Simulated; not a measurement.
# Zr3TiO8: further runs on a relaxed guess, part 3 of 3

The task, for Zr3TiO8: see whether it has a gap, which orbitals make up the states near it and how charge is shared, tighten the relaxation and compute its phonons.

DFT PBE, scalar-relativistic, plane waves, PAW. Earlier steps stand in the parts before.

## 4. Phonon dispersion

input.yaml reads:

```yaml
crystal:
  lattice:
    - [3.9981352016, -0.0007304264, -0.0156655213]
    - [0.0092092187, 3.9981314201, -0.0132258681]
    - [0.0003832626, 0.075493951, 10.4548760234]
  atoms:
    - { symbol: Zr, position: [0.2550391581, 0.2550031571, 1.0000003018] }
    - { symbol: Zr, position: [0.7588610796, 0.2515502353, 0.26065781] }
    - { symbol: Zr, position: [0.2515136411, 0.7588442429, 0.7393416759] }
    - { symbol: Ti, position: [0.7118986665, 0.7119148129, 0.4999997678] }
    - { symbol: O, position: [0.2569138136, 0.2532418648, 0.2078304335] }
    - { symbol: O, position: [0.7520007394, 0.7512234846, 0.6882234226] }
    - { symbol: O, position: [0.7427821802, 0.2572104254, 0.4669126474] }
    - { symbol: O, position: [0.2539374966, 0.7554241688, 0.9477661532] }
    - { symbol: O, position: [0.7512350275, 0.7520350166, 0.3117765329] }
    - { symbol: O, position: [0.2531677793, 0.2568932612, 0.7921697286] }
    - { symbol: O, position: [0.7554591834, 0.2538633948, 0.0522342765] }
    - { symbol: O, position: [0.2571912346, 0.7427959353, 0.5330872495] }
basis:
  ecutwfc: 420
kpoints:
  mp_grid: { grid: [6, 6, 4] }
hamiltonian:
  xc: pbe
scf:
  occupations: { method: fixed }
output:
  eigenvalues: true
phonons:
  method: dfpt
  dielectric: true
  rigid_motions: translations
  qmesh: [2, 2, 1]
  temperatures: { t_max: 1000, t_step: 100 }
  qpath:
    path:
      - [[0.0, 0.0, 0.0], [0.5, 0.5, 3.932e-05], [0.5, 0.5, 0.50003932], [0.0, 0.0, 0.5], [0.0, 0.0, 0.0]]
      - [[-1.3e-07, 0.49999987, 0.50001966], [0.0, 0.0, 0.0], [-1.3e-07, 0.49999987, 1.966e-05]]
    npoints: 8
```

Launch:

```console
> dft run input.yaml --threads 4 --pin off --max-ram 8192MiB --backend cpu --events-out ev --progress --plain --runs-dir out
```

What it wrote:

```text
Warning: phonons: the dynamical matrix that this run interpolates holds no multipole term above the dipole-dipole one, and a site of this crystal is no centre of inversion, so its interpolated transverse optical and acoustic branches and sound speeds can stay off near Gamma, and the density of states and the thermodynamics with them. What a run solves at a wave vector of phonons.qpoints, Gamma apart, where the deck admits one, is free of this, and under fd what a larger phonons.supercell samples
Warning: RAYON_NUM_THREADS=4 ignored (pool sized by the plan → 4); use --threads N
Engine: dft, aarch64-unknown-linux-gnu
Pseudopotentials: kind: paw
Pseudopotential: Zr, paw, valence charge 12, recommended cutoff 420 eV (normal), Zr.paw
Pseudopotential: Ti, paw, valence charge 12, recommended cutoff 420 eV (normal), Ti.paw
Pseudopotential: O, paw, valence charge 6, recommended cutoff 420 eV (normal), O.paw
Functional definition: PBE
  parameter kappa = 0.804
  parameter beta = 0.06672455060314922
  exchange = pbe_x(kappa = kappa, mu = beta*pi^2/3)
  correlation = pbe_c(beta = beta)
Crystal: 12 atoms, lattice volume = 167.126 Å³
Basis set: ecut = 420 eV, 3275 PW (Γ), exchange–correlation on 54×54×144 points (8 copies of the dense FFT grid, shifted against one another)
Bands: 60, of which v1, the nominal top of the filled ones, is band 48 counted from 1 (47 counted from 0)
Symmetry: 1 space group operations
k-points: 76 of 144 (time reversal used)
Non-local potential: Zr, projectors of the file, l = 0: 3, l = 1: 2, l = 2: 2, l = 3: 2
Non-local potential: Ti, projectors of the file, l = 0: 3, l = 1: 2, l = 2: 3, l = 3: 1
Non-local potential: O, projectors of the file, l = 0: 2, l = 1: 2, l = 2: 1
PAW form: soft (Blöchl's): semilocal exchange-correlation on the pseudo side does not see the compensation charge
PAW one-centre angular grid: Zr, 590 points (default); XC on 64 Gauss nodes
PAW one-centre angular grid: Ti, 590 points (default); XC on 64 Gauss nodes
PAW one-centre angular grid: O, 110 points (default); XC on 64 Gauss nodes
Initial density: superposition of atomic densities (neutral atoms: chi_scale 0, normalization atom), corrected by the library's trained network
Initial wavefunctions: pseudopotential atomic-orbital guess
Functional: x = pbe(κ = 0.804, μ = 0.2195149727645171), c = pbe(β = 0.06672455060314922)
SCF iter   1: F=—  HF=-19610.618340 eV  |F-HF|=—  |Δ(HF+E_count)|=         —  Δρ=2.83e-3  dr2=1.73e-2  ethr=1.77e-3  ⟨swp⟩=3.1  Hψ=15230  notcnv=0  defer=674
preconditioner: auto → Resta (q_TF=auto, 2.487 Å⁻¹)  ε∞=4.0  [insulator: Δε(μ)=2.834 eV  Ē_g=14.994 eV  n_scr=48 (ndim 8)  ℏωp=26.0 eV  f_vac=0.124  ε∞_Penn≈4.0]
SCF iter   2: F=—  HF=-19610.618321 eV  |F-HF|=—  |Δ(HF+E_count)|=   1.80e-5  Δρ=1.56e-3  dr2=3.48e-3  ethr=1.80e-5  ⟨swp⟩=2.0  Hψ=8964  notcnv=0  defer=752
SCF iter   3: F=—  HF=-19610.619507 eV  |F-HF|=—  |Δ(HF+E_count)|=   1.19e-3  Δρ=7.26e-4  dr2=9.82e-4  ethr=3.62e-6  ⟨swp⟩=2.0  Hψ=6524  notcnv=0  defer=760
SCF iter   4: F=—  HF=-19610.619638 eV  |F-HF|=—  |Δ(HF+E_count)|=   1.30e-4  Δρ=2.38e-4  dr2=1.02e-4  ethr=1.02e-6  ⟨swp⟩=2.0  Hψ=6218  notcnv=0  defer=749
SCF iter   5: F=—  HF=-19610.619701 eV  |F-HF|=—  |Δ(HF+E_count)|=   6.37e-5  Δρ=1.91e-4  dr2=6.95e-5  ethr=1.06e-7  ⟨swp⟩=2.0  Hψ=6570  notcnv=0  defer=563
SCF iter   6: F=—  HF=-19610.619698 eV  |F-HF|=—  |Δ(HF+E_count)|=   3.38e-6  Δρ=6.29e-5  dr2=5.74e-6  ethr=7.24e-8  ⟨swp⟩=2.0  Hψ=6113  notcnv=0  defer=390
SCF iter   7: F=—  HF=-19610.619701 eV  |F-HF|=—  |Δ(HF+E_count)|=   3.27e-6  Δρ=1.89e-5  dr2=6.71e-7  ethr=5.98e-9  ⟨swp⟩=2.0  Hψ=6370  notcnv=0  defer=389
SCF iter   8: F=—  HF=-19610.619702 eV  |F-HF|=—  |Δ(HF+E_count)|=   9.80e-7  Δρ=7.81e-6  dr2=9.89e-8  ethr=6.99e-10  ⟨swp⟩=2.0  Hψ=6355  notcnv=0  defer=389
SCF iter   9: F=—  HF=-19610.619702 eV  |F-HF|=—  |Δ(HF+E_count)|=   7.39e-8  Δρ=5.49e-6  dr2=4.83e-8  ethr=1.03e-10  ⟨swp⟩=2.0  Hψ=6605  notcnv=0  defer=389
SCF iter  10: F=—  HF=-19610.619702 eV  |F-HF|=—  |Δ(HF+E_count)|=   2.60e-9  Δρ=1.54e-6  dr2=3.94e-9  ethr=5.03e-11  ⟨swp⟩=2.0  Hψ=6593  notcnv=0  defer=389
SCF iter  11: F=—  HF=-19610.619702 eV  |F-HF|=—  |Δ(HF+E_count)|=   3.42e-9  Δρ=3.73e-7  dr2=2.42e-10  ethr=4.11e-12  ⟨swp⟩=2.0  Hψ=6555  notcnv=0  defer=389
SCF iter  12: F=-19610.619702 eV  HF=-19610.619702 eV  |F-HF|=7.28e-12  |Δ(HF+E_count)|=  4.73e-10  Δρ=1.58e-7  dr2=4.04e-11  ethr=1.00e-12  ⟨swp⟩=13.5  Hψ=26273  notcnv=0
SCF 1 converged in 12 iterations: F = -19610.619702 eV  dr2 = 4.04e-11
NSCF: frozen V_eff on 3 k-points
DFPT response loops at Γ: preconditioner auto → Resta (q_TF=auto, 2.487 Å⁻¹)  ε∞=4.6 (no band partly filled); β = 1.00, the filter's whole step (`scf.mixing.beta` (0.50) is not read by the response loops at its default; to damp them type it under 1.00, their step now; it binds the ground state too); Broyden in place of MSR1
── the response to a field inside a basis, on 6×6×4 k-points: an SCF that follows is theirs, and a resumed run solves both again ──
Bands: 49, of which v1, the nominal top of the filled ones, is band 48 counted from 1 (47 counted from 0)
k-points: 72 of 144 (time reversal used)
Initial density: handed on by an earlier stage of this run
Initial wavefunctions: pseudopotential atomic-orbital guess (no wavefunctions were taken with the density)
Eigensolver: Dense (72 Hₖ)
SCF iter   1: F=—  HF=-19610.435627 eV  |F-HF|=—  |Δ(HF+E_count)|=         —  Δρ=6.83e-4  dr2=1.76e-4  ethr=1.00e-1
preconditioner: auto → Resta (q_TF=auto, 2.487 Å⁻¹)  ε∞=4.8  [insulator: Δε(μ)=3.006 eV  Ē_g=13.422 eV  n_scr=48 (ndim 8)  ℏωp=26.0 eV  f_vac=0.125  ε∞_Penn≈4.8]
SCF iter   2: F=—  HF=-19610.435770 eV  |F-HF|=—  |Δ(HF+E_count)|=   1.43e-4  Δρ=3.46e-4  dr2=6.34e-5  ethr=1.83e-7
SCF iter   3: F=—  HF=-19610.435832 eV  |F-HF|=—  |Δ(HF+E_count)|=   6.20e-5  Δρ=1.67e-4  dr2=2.51e-5  ethr=6.61e-8
SCF iter   4: F=—  HF=-19610.435836 eV  |F-HF|=—  |Δ(HF+E_count)|=   4.17e-6  Δρ=4.46e-5  dr2=3.20e-6  ethr=2.61e-8
SCF iter   5: F=—  HF=-19610.435836 eV  |F-HF|=—  |Δ(HF+E_count)|=   2.65e-7  Δρ=1.51e-5  dr2=2.98e-7  ethr=3.33e-9
SCF iter   6: F=-19610.435836 eV  HF=-19610.435836 eV  |F-HF|=2.96e-8  |Δ(HF+E_count)|=   1.49e-7  Δρ=5.61e-6  dr2=5.02e-8  ethr=3.11e-10
SCF 1 converged in 6 iterations: F = -19610.435836 eV  dr2 = 5.02e-8
DFPT response loops at Γ: preconditioner auto → Resta (q_TF=auto, 2.487 Å⁻¹)  ε∞=4.5 (no band partly filled); β = 1.00, the filter's whole step (`scf.mixing.beta` (0.50) is not read by the response loops at its default; to damp them type it under 1.00, their step now; it binds the ground state too); Broyden in place of MSR1
NSCF: frozen V_eff on 76 k-points
NSCF: frozen V_eff on 152 k-points
DFPT response loops at q = (0, -0.5, 0) (fractional): preconditioner auto → Resta (q_TF=auto, 2.487 Å⁻¹)  ε∞=4.6 (no band partly filled); β = 1.00, the filter's whole step (`scf.mixing.beta` (0.50) is not read by the response loops at its default; to damp them type it under 1.00, their step now; it binds the ground state too); Broyden in place of MSR1
NSCF: frozen V_eff on 152 k-points
DFPT response loops at q = (-0.5, 0, 0) (fractional): mixed as the last ones told, above
```

Wall time 46 min (4 threads of Arm Neoverse V2, shared host).

Time ran out before the run ended; nothing from it is used below.

## 5. Zone-centre modes

input.yaml, as its differences from that of step 4:

```diff
@@ -32,8 +32 @@
   rigid_motions: translations
-  qmesh: [2, 2, 1]
-  temperatures: { t_max: 1000, t_step: 100 }
-  qpath:
-    path:
-      - [[0.0, 0.0, 0.0], [0.5, 0.5, 3.932e-05], [0.5, 0.5, 0.50003932], [0.0, 0.0, 0.5], [0.0, 0.0, 0.0]]
-      - [[-1.3e-07, 0.49999987, 0.50001966], [0.0, 0.0, 0.0], [-1.3e-07, 0.49999987, 1.966e-05]]
-    npoints: 8
```

Launch:

```console
> dft run input.yaml --threads 4 --pin off --max-ram 8192MiB --backend cpu --events-out ev --progress --plain --runs-dir out
```

What it wrote:

```text
Warning: RAYON_NUM_THREADS=4 ignored (pool sized by the plan → 4); use --threads N
[... 10 set-up lines as earlier in the session ...]
Crystal: 12 atoms, lattice volume = 167.126 Å³
Basis set: ecut = 420 eV, 3275 PW (Γ), exchange–correlation on 54×54×144 points (8 copies of the dense FFT grid, shifted against one another)
Bands: 60, of which v1, the nominal top of the filled ones, is band 48 counted from 1 (47 counted from 0)
[... 1 set-up line as earlier in the session ...]
k-points: 76 of 144 (time reversal used)
[... 10 set-up lines as earlier in the session ...]
SCF iter   1: F=—  HF=-19610.618340 eV  |F-HF|=—  |Δ(HF+E_count)|=         —  Δρ=2.83e-3  dr2=1.73e-2  ethr=1.77e-3  ⟨swp⟩=3.1  Hψ=15230  notcnv=0  defer=674
preconditioner: auto → Resta (q_TF=auto, 2.487 Å⁻¹)  ε∞=4.0  [insulator: Δε(μ)=2.834 eV  Ē_g=14.994 eV  n_scr=48 (ndim 8)  ℏωp=26.0 eV  f_vac=0.124  ε∞_Penn≈4.0]
SCF iter   2: F=—  HF=-19610.618321 eV  |F-HF|=—  |Δ(HF+E_count)|=   1.80e-5  Δρ=1.56e-3  dr2=3.48e-3  ethr=1.80e-5  ⟨swp⟩=2.0  Hψ=8964  notcnv=0  defer=752
SCF iter   3: F=—  HF=-19610.619507 eV  |F-HF|=—  |Δ(HF+E_count)|=   1.19e-3  Δρ=7.26e-4  dr2=9.82e-4  ethr=3.62e-6  ⟨swp⟩=2.0  Hψ=6524  notcnv=0  defer=760
SCF iter   4: F=—  HF=-19610.619638 eV  |F-HF|=—  |Δ(HF+E_count)|=   1.30e-4  Δρ=2.38e-4  dr2=1.02e-4  ethr=1.02e-6  ⟨swp⟩=2.0  Hψ=6218  notcnv=0  defer=749
SCF iter   5: F=—  HF=-19610.619701 eV  |F-HF|=—  |Δ(HF+E_count)|=   6.37e-5  Δρ=1.91e-4  dr2=6.95e-5  ethr=1.06e-7  ⟨swp⟩=2.0  Hψ=6570  notcnv=0  defer=563
SCF iter   6: F=—  HF=-19610.619698 eV  |F-HF|=—  |Δ(HF+E_count)|=   3.38e-6  Δρ=6.29e-5  dr2=5.74e-6  ethr=7.24e-8  ⟨swp⟩=2.0  Hψ=6113  notcnv=0  defer=390
SCF iter   7: F=—  HF=-19610.619701 eV  |F-HF|=—  |Δ(HF+E_count)|=   3.27e-6  Δρ=1.89e-5  dr2=6.71e-7  ethr=5.98e-9  ⟨swp⟩=2.0  Hψ=6370  notcnv=0  defer=389
SCF iter   8: F=—  HF=-19610.619702 eV  |F-HF|=—  |Δ(HF+E_count)|=   9.80e-7  Δρ=7.81e-6  dr2=9.89e-8  ethr=6.99e-10  ⟨swp⟩=2.0  Hψ=6355  notcnv=0  defer=389
SCF iter   9: F=—  HF=-19610.619702 eV  |F-HF|=—  |Δ(HF+E_count)|=   7.39e-8  Δρ=5.49e-6  dr2=4.83e-8  ethr=1.03e-10  ⟨swp⟩=2.0  Hψ=6605  notcnv=0  defer=389
SCF iter  10: F=—  HF=-19610.619702 eV  |F-HF|=—  |Δ(HF+E_count)|=   2.60e-9  Δρ=1.54e-6  dr2=3.94e-9  ethr=5.03e-11  ⟨swp⟩=2.0  Hψ=6593  notcnv=0  defer=389
SCF iter  11: F=—  HF=-19610.619702 eV  |F-HF|=—  |Δ(HF+E_count)|=   3.42e-9  Δρ=3.73e-7  dr2=2.42e-10  ethr=4.11e-12  ⟨swp⟩=2.0  Hψ=6555  notcnv=0  defer=389
SCF iter  12: F=-19610.619702 eV  HF=-19610.619702 eV  |F-HF|=7.28e-12  |Δ(HF+E_count)|=  4.73e-10  Δρ=1.58e-7  dr2=4.04e-11  ethr=1.00e-12  ⟨swp⟩=13.5  Hψ=26273  notcnv=0
SCF 1 converged in 12 iterations: F = -19610.619702 eV  dr2 = 4.04e-11
NSCF: frozen V_eff on 3 k-points
DFPT response loops at Γ: preconditioner auto → Resta (q_TF=auto, 2.487 Å⁻¹)  ε∞=4.6 (no band partly filled); β = 1.00, the filter's whole step (`scf.mixing.beta` (0.50) is not read by the response loops at its default; to damp them type it under 1.00, their step now; it binds the ground state too); Broyden in place of MSR1
```

It took 15 min on 4 threads of Arm Neoverse V2, shared host.

Time ran out before the run ended; nothing from it is used below.

## 6. Results

What follows sums up all 3 parts.

| quantity | value |
| --- | --- |
| gap | 2.83 eV, indirect on the path |

**Reading.** The gap is 2.83 eV, with the valence top at T2 and the conduction bottom at Γ on the path. Of the projected weight, the top eV of the valence band is O 2p (95 %), and the lowest eV of the conduction band Ti 3d (78 %).
